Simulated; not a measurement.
# CH6BFSi: single points with varied inputs

Aim: run CH6BFSi under a spread of inputs, and see what each costs and gives.

Program: an electronic-structure code, Gaussian basis. Level of theory: the settings change from run to run. These are calculated values, not measurements.

## 1. The geometry

The geometry comes from an earlier relaxation with PBE0-D4 in a triple-zeta def2 set; it is a stationary point, not always the lowest conformer.

SMILES `BC(F)[SiH3]`, 10 atoms, charge 0, spin multiplicity 1.

Atoms are counted from 1 here; the program's logs count them from 0.

Bond lengths: B1–C2 1.519 Å, B1–H5 1.198 Å, B1–H6 1.193 Å, C2–F3 1.391 Å, C2–Si4 1.941 Å, C2–H7 1.096 Å, Si4–H8 1.482 Å, Si4–H9 1.483 Å, Si4–H10 1.486 Å. Angles: C2–B1–H5 117.2°, C2–B1–H6 121.6°, H5–B1–H6 120.9°, B1–C2–F3 117.4°, B1–C2–Si4 99.8°, B1–C2–H7 116.6°, F3–C2–Si4 108.7°, F3–C2–H7 109.0°, Si4–C2–H7 103.6°, C2–Si4–H8 106.4°, C2–Si4–H9 108.8°, C2–Si4–H10 111.3°, H8–Si4–H9 111.2°, H8–Si4–H10 109.5°, H9–Si4–H10 109.5°.

## 2. wB97X/cc-pVDZ

Options: multiplicity 3, restricted open-shell orbitals, high accuracy, the search for lower states set to full.

Input file in.yaml:

```yaml
crystal:
  periodic: [false, false, false]
  atoms:
    - {symbol: B, position_ang: [0.144182, 1.384184, -0.475900]}
    - {symbol: C, position_ang: [0.242391, -0.085981, -0.844177]}
    - {symbol: F, position_ang: [1.493481, -0.574140, -1.205347]}
    - {symbol: Si, position_ang: [-0.272509, -0.886494, 0.847048]}
    - {symbol: H, position_ang: [-0.948829, 1.819455, -0.250488]}
    - {symbol: H, position_ang: [1.117445, 2.051508, -0.300566]}
    - {symbol: H, position_ang: [-0.506692, -0.467266, -1.548182]}
    - {symbol: H, position_ang: [0.297596, -2.254666, 0.854601]}
    - {symbol: H, position_ang: [-1.752872, -0.921959, 0.929285]}
    - {symbol: H, position_ang: [0.268906, -0.115842, 1.996525]}
basis:
  gaussian: {orbitals: cc-pVDZ}
magnetization: {spin_polarized: false, initial_magnetization: 2}
hamiltonian: {xc: {name: wB97X}}
accuracy: high
scf: {lower_state_search: full}
output: {forces: true}
```

Command:

```console
> dft run in.yaml --threads 2 --pin off --events-out ev --progress --plain --max-ram 4352MiB
```

Output, cut to the lines that bear on the results:

```text
Functional definition: wB97X
  name "wB97X"
  cite "Chai & Head-Gordon, J. Chem. Phys. 128, 084106 (2008) doi:10.1063/1.2834918"
  cite "Becke, J. Chem. Phys. 107, 8554 (1997) doi:10.1063/1.475007"
[...]
  # The coefficients of nought are those of the uniform gas.
[...]
      + exact_x_lr(omega)
[...]
      + integral(e_c_pw_opposite_spin*poly(b97_u_opposite, 1, cos1, cos2, cos3, cos4))
2151 factors; integrals over basis functions are off by at most 3.6e-9 eV
399 factors; integrals over basis functions are off by at most 2.5e-9 eV
[...]
mean field -12398.10137693 eV, -455.6218218672 hartree, gradient 9.3e-8 eV, S^2 2.000000; 9 other end points of the search recorded, 0 dependent functions left out
[...]
reference -12398.10137422 eV, -455.6218217677 hartree; 21, 19 occupied and 69, 71 virtual orbitals, 2151 factors
Total energy: -12398.10137422 eV, -455.6218217677 hartree
Atom 0 at     0.144182     1.384184    -0.475900 Å, force    -0.811648     4.049221     1.713685 eV/Å
Atom 1 at     0.242391    -0.085981    -0.844177 Å, force     1.809874    -4.286296    -1.639279 eV/Å
Atom 2 at     1.493481    -0.574140    -1.205347 Å, force    -1.508503     0.723113     0.261652 eV/Å
Atom 3 at    -0.272509    -0.886494     0.847048 Å, force     0.187371     0.470274     1.525995 eV/Å
Atom 4 at    -0.948829     1.819455    -0.250488 Å, force    -0.447138    -0.242617    -0.387057 eV/Å
Atom 5 at     1.117445     2.051508    -0.300566 Å, force     0.705278    -0.332628    -0.159881 eV/Å
Atom 6 at    -0.506692    -0.467266    -1.548182 Å, force    -0.012882     0.033688    -0.728387 eV/Å
Atom 7 at     0.297596    -2.254666     0.854601 Å, force     0.066196    -0.500732    -0.130842 eV/Å
Atom 8 at    -1.752872    -0.921959     0.929285 Å, force    -0.125213     0.099710    -0.369789 eV/Å
Atom 9 at     0.268906    -0.115842     1.996525 Å, force     0.136665    -0.013732    -0.086097 eV/Å
Dipole moment:    -0.227220    -0.730405     0.141978 e Å
```

Run time: 3.4 min. Hardware: 2 threads of Arm Neoverse V1, shared host; peak memory 0.93 GiB.

Largest force 4.933 eV/Å, dipole 3.74 D.

## 3. wB97M-V/STO-3G

Options: charge -1, multiplicity 2, density fitting with cc-pVTZ-jkfit, high accuracy.

in.yaml: that of step 2 with these lines changed.

```diff
@@ -14,7 +14,7 @@
 basis:
-  gaussian: {orbitals: cc-pVDZ}
-magnetization: {spin_polarized: false, initial_magnetization: 2}
-hamiltonian: {xc: {name: wB97X}}
+  gaussian: {orbitals: STO-3G, fitting: {mean_field: cc-pVTZ-jkfit}}
+total_charge: -1
+magnetization: {spin_polarized: true, initial_magnetization: 1}
+hamiltonian: {xc: {name: wB97M-V}}
 accuracy: high
-scf: {lower_state_search: full}
 output: {forces: true}
```

Launched as before.

Output:

```text
Functional definition: wB97M-V
  name "wB97M-V"
  cite "Mardirossian & Head-Gordon, J. Chem. Phys. 144, 214110 (2016) doi:10.1063/1.4952647"
  cite "Becke, J. Chem. Phys. 107, 8554 (1997) doi:10.1063/1.475007"
  cite "Vydrov & Van Voorhis, J. Chem. Phys. 133, 244103 (2010) doi:10.1063/1.3521275"
  # Of w^i u^j: cxij and so on, Table III.
  parameter omega = 0.3/bohr
  parameter cx = 0.15
  parameter cx01 = 1.007
  parameter cx10 = 0.259
  parameter css00 = 0.443
  parameter css04 = -1.437
  parameter css10 = -4.535
  parameter css20 = -3.390
  parameter css43 = 4.278
  parameter cos00 = 1.000
  parameter cos10 = 1.358
  parameter cos20 = 2.924
  parameter cos21 = -8.812
  parameter cos60 = -1.390
  parameter cos61 = 9.142
  parameter b = 6.0
  parameter c = 0.01
  gx(w, u) = 1 - cx + cx01*u + cx10*w
  gss(w, u) = css00 + css04*u^4 + css10*w + css20*w^2 + css43*w^4*u^3
  gos(w, u) = cos00 + cos10*w + (cos20 + cos21*u)*w^2 + (cos60 + cos61*u)*w^6
  exchange = spin_sum(e_x_unif_sr(omega)*gx(b97_w, b97_u_x)) + cx*exact_x_sr(omega) + exact_x_lr(omega)
  correlation = spin_sum(e_c_pw_mod_same_spin*gss(b97_w, b97_u_same))
      + integral(e_c_pw_mod_opposite_spin*gos(b97_w_opposite, b97_u_opposite)) + vv10(b, c)
538 factors; integrals over basis functions are off by at most 8.5e-4 eV
538 factors; integrals over basis functions are off by at most 1.5e-9 eV
mean field evaluation 1: about -12244.9964 eV, gradient 1.9e1 eV
mean field evaluation 2: about -12247.1623 eV, gradient 9.0e0 eV
mean field evaluation 4: about -12247.6536 eV, gradient 5.4e-1 eV
mean field evaluation 8: about -12247.6592 eV, gradient 9.6e-3 eV
mean field evaluation 16: about -12247.6592 eV, gradient 2.5e-5 eV
mean field -12247.65915944 eV, -450.0931723480 hartree, gradient 3.4e-8 eV, S^2 0.753427; 0 other end points of the search recorded, 0 dependent functions left out
the calculation of the forces begins
reference -12247.65916248 eV, -450.0931724597 hartree; 21, 20 occupied and 9, 10 virtual orbitals, 538 factors
Total energy: -12247.65916248 eV, -450.0931724597 hartree
Atom 0 at     0.144182     1.384184    -0.475900 Å, force    -0.378365     3.589194    -0.161841 eV/Å
Atom 1 at     0.242391    -0.085981    -0.844177 Å, force    -0.838788    -0.941867     2.089770 eV/Å
Atom 2 at     1.493481    -0.574140    -1.205347 Å, force     1.556249    -0.617522    -0.806204 eV/Å
Atom 3 at    -0.272509    -0.886494     0.847048 Å, force     0.217272     0.015069    -0.744601 eV/Å
Atom 4 at    -0.948829     1.819455    -0.250488 Å, force     0.748626    -0.209242    -0.141770 eV/Å
Atom 5 at     1.117445     2.051508    -0.300566 Å, force    -0.598690    -0.490406     0.016863 eV/Å
Atom 6 at    -0.506692    -0.467266    -1.548182 Å, force    -0.607033    -0.359532    -0.860052 eV/Å
Atom 7 at     0.297596    -2.254666     0.854601 Å, force    -0.626358     0.203436     0.887131 eV/Å
Atom 8 at    -1.752872    -0.921959     0.929285 Å, force     0.989352    -0.245882     0.331559 eV/Å
Atom 9 at     0.268906    -0.115842     1.996525 Å, force    -0.462265    -0.943247    -0.610854 eV/Å
Dipole moment:    -0.023797    -1.173521     0.268350 e Å
```

It took 41 s on 2 threads of Arm Neoverse V1, shared host; peak memory 0.8 GiB.

Largest force 3.613 eV/Å, ⟨S²⟩ 0.753.

## 4. BHLYP/pcseg-2

Options: unrestricted orbitals, density fitting with cc-pVTZ-jkfit, finite nuclei, D4 dispersion.

in.yaml: that of step 3 with these lines changed.

```diff
@@ -14,7 +14,5 @@
 basis:
-  gaussian: {orbitals: STO-3G, fitting: {mean_field: cc-pVTZ-jkfit}}
-total_charge: -1
-magnetization: {spin_polarized: true, initial_magnetization: 1}
-hamiltonian: {xc: {name: wB97M-V}}
-accuracy: high
+  gaussian: {orbitals: pcseg-2, fitting: {mean_field: cc-pVTZ-jkfit}, nuclear_model: gaussian}
+magnetization: {spin_polarized: true, initial_magnetization: 0}
+hamiltonian: {xc: {name: BHLYP}, dispersion: d4}
 output: {forces: true}
```

Same command.

Output, cut to the lines that bear on the results:

```text
Functional definition: BHLYP
  name "BHLYP"
  cite "Becke, J. Chem. Phys. 98, 1372 (1993) doi:10.1063/1.464304"
  cite "Becke, Phys. Rev. A 38, 3098 (1988) doi:10.1103/PhysRevA.38.3098"
  cite "Lee, Yang & Parr, Phys. Rev. B 37, 785 (1988) doi:10.1103/PhysRevB.37.785"
[...]
538 factors; integrals over basis functions are off by at most 8.2e-1 eV
[...]
mean field -12404.64069743 eV, -455.8621374631 hartree, gradient 1.1e-5 eV, S^2 0.000000; 0 other end points of the search recorded, 0 dependent functions left out
[...]
reference -12404.64091224 eV, -455.8621453573 hartree; 20, 20 occupied and 188, 188 virtual orbitals, 538 factors
Total energy: -12404.85290145 eV, -455.8699358170 hartree
Atom 0 at     0.144182     1.384184    -0.475900 Å, force     0.064708     0.295220    -0.088108 eV/Å
Atom 1 at     0.242391    -0.085981    -0.844177 Å, force    -0.294344    -0.211045     0.067974 eV/Å
Atom 2 at     1.493481    -0.574140    -1.205347 Å, force    -0.184983     0.122549     0.036162 eV/Å
Atom 3 at    -0.272509    -0.886494     0.847048 Å, force     0.026760    -0.242752     0.113531 eV/Å
Atom 4 at    -0.948829     1.819455    -0.250488 Å, force     0.279803    -0.103090    -0.055927 eV/Å
Atom 5 at     1.117445     2.051508    -0.300566 Å, force    -0.249051    -0.160617    -0.040822 eV/Å
Atom 6 at    -0.506692    -0.467266    -1.548182 Å, force     0.313278     0.162679     0.189074 eV/Å
Atom 7 at     0.297596    -2.254666     0.854601 Å, force    -0.123438     0.249335     0.018975 eV/Å
Atom 8 at    -1.752872    -0.921959     0.929285 Å, force     0.272784     0.015990    -0.020302 eV/Å
Atom 9 at     0.268906    -0.115842     1.996525 Å, force    -0.105518    -0.128269    -0.220557 eV/Å
Dipole moment:    -0.351531    -0.013166     0.089677 e Å
```

Run time: 5.5 s. Hardware: 2 threads of Arm Neoverse V1, shared host.

Largest force 0.400 eV/Å, dipole 1.74 D, ⟨S²⟩ 0.000.

## 5. BHLYP/def2-SVPD

This run has coordinates scaled by 0.92, high accuracy.

Input file in.yaml:

```yaml
crystal:
  periodic: [false, false, false]
  atoms:
    - {symbol: B, position_ang: [0.132648, 1.273449, -0.437828]}
    - {symbol: C, position_ang: [0.223000, -0.079102, -0.776643]}
    - {symbol: F, position_ang: [1.374003, -0.528209, -1.108919]}
    - {symbol: Si, position_ang: [-0.250708, -0.815574, 0.779284]}
    - {symbol: H, position_ang: [-0.872922, 1.673898, -0.230449]}
    - {symbol: H, position_ang: [1.028050, 1.887387, -0.276520]}
    - {symbol: H, position_ang: [-0.466156, -0.429884, -1.424327]}
    - {symbol: H, position_ang: [0.273788, -2.074293, 0.786233]}
    - {symbol: H, position_ang: [-1.612643, -0.848203, 0.854942]}
    - {symbol: H, position_ang: [0.247393, -0.106575, 1.836803]}
basis:
  gaussian: {orbitals: def2-SVPD}
hamiltonian: {xc: {name: BHLYP}}
accuracy: high
output: {forces: true}
```

The command is unchanged.

Output, cut to the lines that bear on the results:

```text
Functional definition: BHLYP
  name "BHLYP"
  cite "Becke, J. Chem. Phys. 98, 1372 (1993) doi:10.1063/1.464304"
  cite "Becke, Phys. Rev. A 38, 3098 (1988) doi:10.1103/PhysRevA.38.3098"
  cite "Lee, Yang & Parr, Phys. Rev. B 37, 785 (1988) doi:10.1103/PhysRevB.37.785"
[...]
2727 factors; integrals over basis functions are off by at most 3.8e-9 eV
[...]
mean field -12395.06390115 eV, -455.5101966913 hartree, gradient 3.3e-8 eV, S^2 0.000000; 0 other end points of the search recorded, 0 dependent functions left out
[...]
reference -12395.06393417 eV, -455.5101979045 hartree; 20, 20 occupied and 115, 115 virtual orbitals, 2727 factors
Total energy: -12395.06393417 eV, -455.5101979045 hartree
Atom 0 at     0.132648     1.273449    -0.437828 Å, force    -0.458571     2.252253     0.150656 eV/Å
Atom 1 at     0.223000    -0.079102    -0.776643 Å, force    -0.734008    -0.170141    -0.434224 eV/Å
Atom 2 at     1.374003    -0.528209    -1.108919 Å, force     5.503149    -2.167534    -1.659937 eV/Å
Atom 3 at    -0.250708    -0.815574     0.779284 Å, force    -0.484543    -0.297585     0.793705 eV/Å
Atom 4 at    -0.872922     1.673898    -0.230449 Å, force    -2.651267     1.214197     0.579421 eV/Å
Atom 5 at     1.028050     1.887387    -0.276520 Å, force     2.452646     1.722052     0.447354 eV/Å
Atom 6 at    -0.466156    -0.429884    -1.424327 Å, force    -2.911586    -1.251134    -2.370792 eV/Å
Atom 7 at     0.273788    -2.074293     0.786233 Å, force     1.100419    -2.643964     0.017794 eV/Å
Atom 8 at    -1.612643    -0.848203     0.854942 Å, force    -2.854706    -0.093744     0.224482 eV/Å
Atom 9 at     0.247393    -0.106575     1.836803 Å, force     1.038466     1.435599     2.251541 eV/Å
Dipole moment:    -0.273388    -0.069401     0.042411 e Å
```

Run time: 12 s. Hardware: 2 threads of Arm Neoverse V1, shared host; peak memory 0.57 GiB.

Largest force 6.143 eV/Å, dipole 1.37 D.

## 6. BLYP/aug-cc-pVDZ

This run has atoms shaken by 0.08 Å, D4 dispersion, high accuracy.

Input file in.yaml:

```yaml
crystal:
  periodic: [false, false, false]
  atoms:
    - {symbol: B, position_ang: [0.066798, 1.485147, -0.410402]}
    - {symbol: C, position_ang: [0.304735, 0.008752, -0.920294]}
    - {symbol: F, position_ang: [1.595038, -0.526416, -1.295939]}
    - {symbol: Si, position_ang: [-0.150644, -0.807540, 0.753126]}
    - {symbol: H, position_ang: [-0.812312, 1.919743, -0.270080]}
    - {symbol: H, position_ang: [1.000880, 2.037624, -0.126046]}
    - {symbol: H, position_ang: [-0.541025, -0.307318, -1.457756]}
    - {symbol: H, position_ang: [0.305981, -2.295213, 0.841353]}
    - {symbol: H, position_ang: [-1.623503, -0.813647, 0.952174]}
    - {symbol: H, position_ang: [0.210056, -0.113875, 2.059462]}
basis:
  gaussian: {orbitals: aug-cc-pVDZ}
hamiltonian: {xc: {name: BLYP}, dispersion: d4}
accuracy: high
output: {forces: true}
```

Same command.

Output, cut to the lines that bear on the results:

```text
Functional definition: BLYP
  name "BLYP"
  cite "Becke, Phys. Rev. A 38, 3098 (1988) doi:10.1103/PhysRevA.38.3098"
  cite "Lee, Yang & Parr, Phys. Rev. B 37, 785 (1988) doi:10.1103/PhysRevB.37.785"
[...]
3016 factors; integrals over basis functions are off by at most 3.7e-9 eV
[...]
mean field -12401.87421468 eV, -455.7604710971 hartree, gradient 2.7e-8 eV, S^2 0.000000; 0 other end points of the search recorded, 0 dependent functions left out
[...]
reference -12401.87429979 eV, -455.7604742248 hartree; 20, 20 occupied and 130, 130 virtual orbitals, 3016 factors
Total energy: -12402.26792187 eV, -455.7749395695 hartree
Atom 0 at     0.066798     1.485147    -0.410402 Å, force     7.375244    -5.165910    -2.228476 eV/Å
Atom 1 at     0.304735     0.008752    -0.920294 Å, force     0.616289     1.797187     1.888044 eV/Å
Atom 2 at     1.595038    -0.526416    -1.295939 Å, force    -0.871254     0.624464    -0.155636 eV/Å
Atom 3 at    -0.150644    -0.807540     0.753126 Å, force    -0.307866    -1.331493     1.802355 eV/Å
Atom 4 at    -0.812312     1.919743    -0.270080 Å, force    -7.864297     3.168819     1.155956 eV/Å
Atom 5 at     1.000880     2.037624    -0.126046 Å, force     1.951840     1.305416     0.569791 eV/Å
Atom 6 at    -0.541025    -0.307318    -1.457756 Å, force    -0.930699    -1.268746    -1.972183 eV/Å
Atom 7 at     0.305981    -2.295213     0.841353 Å, force    -0.028301     0.903118    -0.234037 eV/Å
Atom 8 at    -1.623503    -0.813647     0.952174 Å, force    -0.409704    -0.048561    -0.397831 eV/Å
Atom 9 at     0.210056    -0.113875     2.059462 Å, force     0.468750     0.015706    -0.427983 eV/Å
Dipole moment:    -0.304028     0.031205     0.006511 e Å
```

It took 15 s on 2 threads of Arm Neoverse V1, shared host; peak memory 0.59 GiB.

Largest force 9.276 eV/Å, dipole 1.47 D.

## 7. HSE06/cc-pVDZ

Set apart from the defaults: D3(BJ) dispersion.

Input file in.yaml:

```yaml
crystal:
  periodic: [false, false, false]
  atoms:
    - {symbol: B, position_ang: [0.144182, 1.384184, -0.475900]}
    - {symbol: C, position_ang: [0.242391, -0.085981, -0.844177]}
    - {symbol: F, position_ang: [1.493481, -0.574140, -1.205347]}
    - {symbol: Si, position_ang: [-0.272509, -0.886494, 0.847048]}
    - {symbol: H, position_ang: [-0.948829, 1.819455, -0.250488]}
    - {symbol: H, position_ang: [1.117445, 2.051508, -0.300566]}
    - {symbol: H, position_ang: [-0.506692, -0.467266, -1.548182]}
    - {symbol: H, position_ang: [0.297596, -2.254666, 0.854601]}
    - {symbol: H, position_ang: [-1.752872, -0.921959, 0.929285]}
    - {symbol: H, position_ang: [0.268906, -0.115842, 1.996525]}
basis:
  gaussian: {orbitals: cc-pVDZ}
hamiltonian: {xc: {name: HSE06}, dispersion: d3bj}
output: {forces: true}
```

The command is unchanged.

Output, cut to the lines that bear on the results:

```text
Functional definition: HSE06
  name "HSE06"
  cite "Heyd, Scuseria & Ernzerhof, J. Chem. Phys. 118, 8207 (2003) doi:10.1063/1.1564060"
  cite "Krukau, Vydrov, Izmaylov & Scuseria, J. Chem. Phys. 125, 224106 (2006) doi:10.1063/1.2404663"
  cite "Heyd & Scuseria, J. Chem. Phys. 120, 7274 (2004) doi:10.1063/1.1668634"
  cite "Ernzerhof & Perdew, J. Chem. Phys. 109, 3313 (1998) doi:10.1063/1.476928"
  cite "Perdew, Burke & Ernzerhof, Phys. Rev. Lett. 77, 3865 (1996) doi:10.1103/PhysRevLett.77.3865"
  parent pbe
[...]
  # The whole range is PBE's own exchange, as in plane waves. The composition of these papers is wPBEh.
[...]
830 factors; integrals over basis functions are off by at most 1.0e-3 eV
87 factors; integrals over basis functions are off by at most 5.6e-7 eV
[...]
Atom 0 at     0.144182     1.384184    -0.475900 Å, force    -0.005215    -0.131415    -0.034964 eV/Å
Atom 1 at     0.242391    -0.085981    -0.844177 Å, force     0.152942     0.037609    -0.102253 eV/Å
Atom 2 at     1.493481    -0.574140    -1.205347 Å, force     0.110307    -0.013242     0.046213 eV/Å
Atom 3 at    -0.272509    -0.886494     0.847048 Å, force     0.023705     0.040780    -0.061092 eV/Å
Atom 4 at    -0.948829     1.819455    -0.250488 Å, force    -0.236993     0.107194     0.037668 eV/Å
Atom 5 at     1.117445     2.051508    -0.300566 Å, force     0.234953     0.157354     0.044131 eV/Å
Atom 6 at    -0.506692    -0.467266    -1.548182 Å, force    -0.226729    -0.081145    -0.154172 eV/Å
Atom 7 at     0.297596    -2.254666     0.854601 Å, force     0.088817    -0.215204     0.005564 eV/Å
Atom 8 at    -1.752872    -0.921959     0.929285 Å, force    -0.230043    -0.008311     0.034357 eV/Å
Atom 9 at     0.268906    -0.115842     1.996525 Å, force     0.088256     0.106380     0.184548 eV/Å
Dipole moment:    -0.291385    -0.059921     0.061998 e Å
```

Run time: 2.2 s. Hardware: 2 threads of Arm Neoverse V1, shared host.

Largest force 0.286 eV/Å, dipole 1.46 D.

## 8. revPBE0/def2-TZVPD

Options: relativity set to scalar.

in.yaml: that of step 7 with these lines changed.

```diff
@@ -14,4 +14,3 @@
 basis:
-  gaussian: {orbitals: cc-pVDZ}
-hamiltonian: {xc: {name: HSE06}, dispersion: d3bj}
-output: {forces: true}
+  gaussian: {orbitals: def2-TZVPD}
+hamiltonian: {xc: {name: revPBE0}, pseudopotentials: {relativity: scalar}}
```

Same command.

Output, cut to the lines that bear on the results:

```text
Functional definition: revPBE0
  name "revPBE0"
  cite "Zhang & Yang, Phys. Rev. Lett. 80, 890 (1998) doi:10.1103/PhysRevLett.80.890"
  cite "Adamo & Barone, J. Chem. Phys. 110, 6158 (1999) doi:10.1063/1.478522"
  cite "Perdew, Burke & Ernzerhof, Phys. Rev. Lett. 77, 3865 (1996) doi:10.1103/PhysRevLett.77.3865"
[...]
1138 factors; their error is unknown
[...]
mean field -12420.70755569 eV, -456.4525836136 hartree, gradient 7.2e-5 eV, S^2 0.000000; 0 other end points of the search recorded, 0 dependent functions left out
reference -12420.70760586 eV, -456.4525854574 hartree; 20, 20 occupied and 191, 191 virtual orbitals, 1138 factors
Total energy: -12420.70760586 eV, -456.4525854574 hartree
Relativity: scalar
```

Wall time 3.7 s (2 threads of Arm Neoverse V1, shared host).

[end of part 1 of 2]
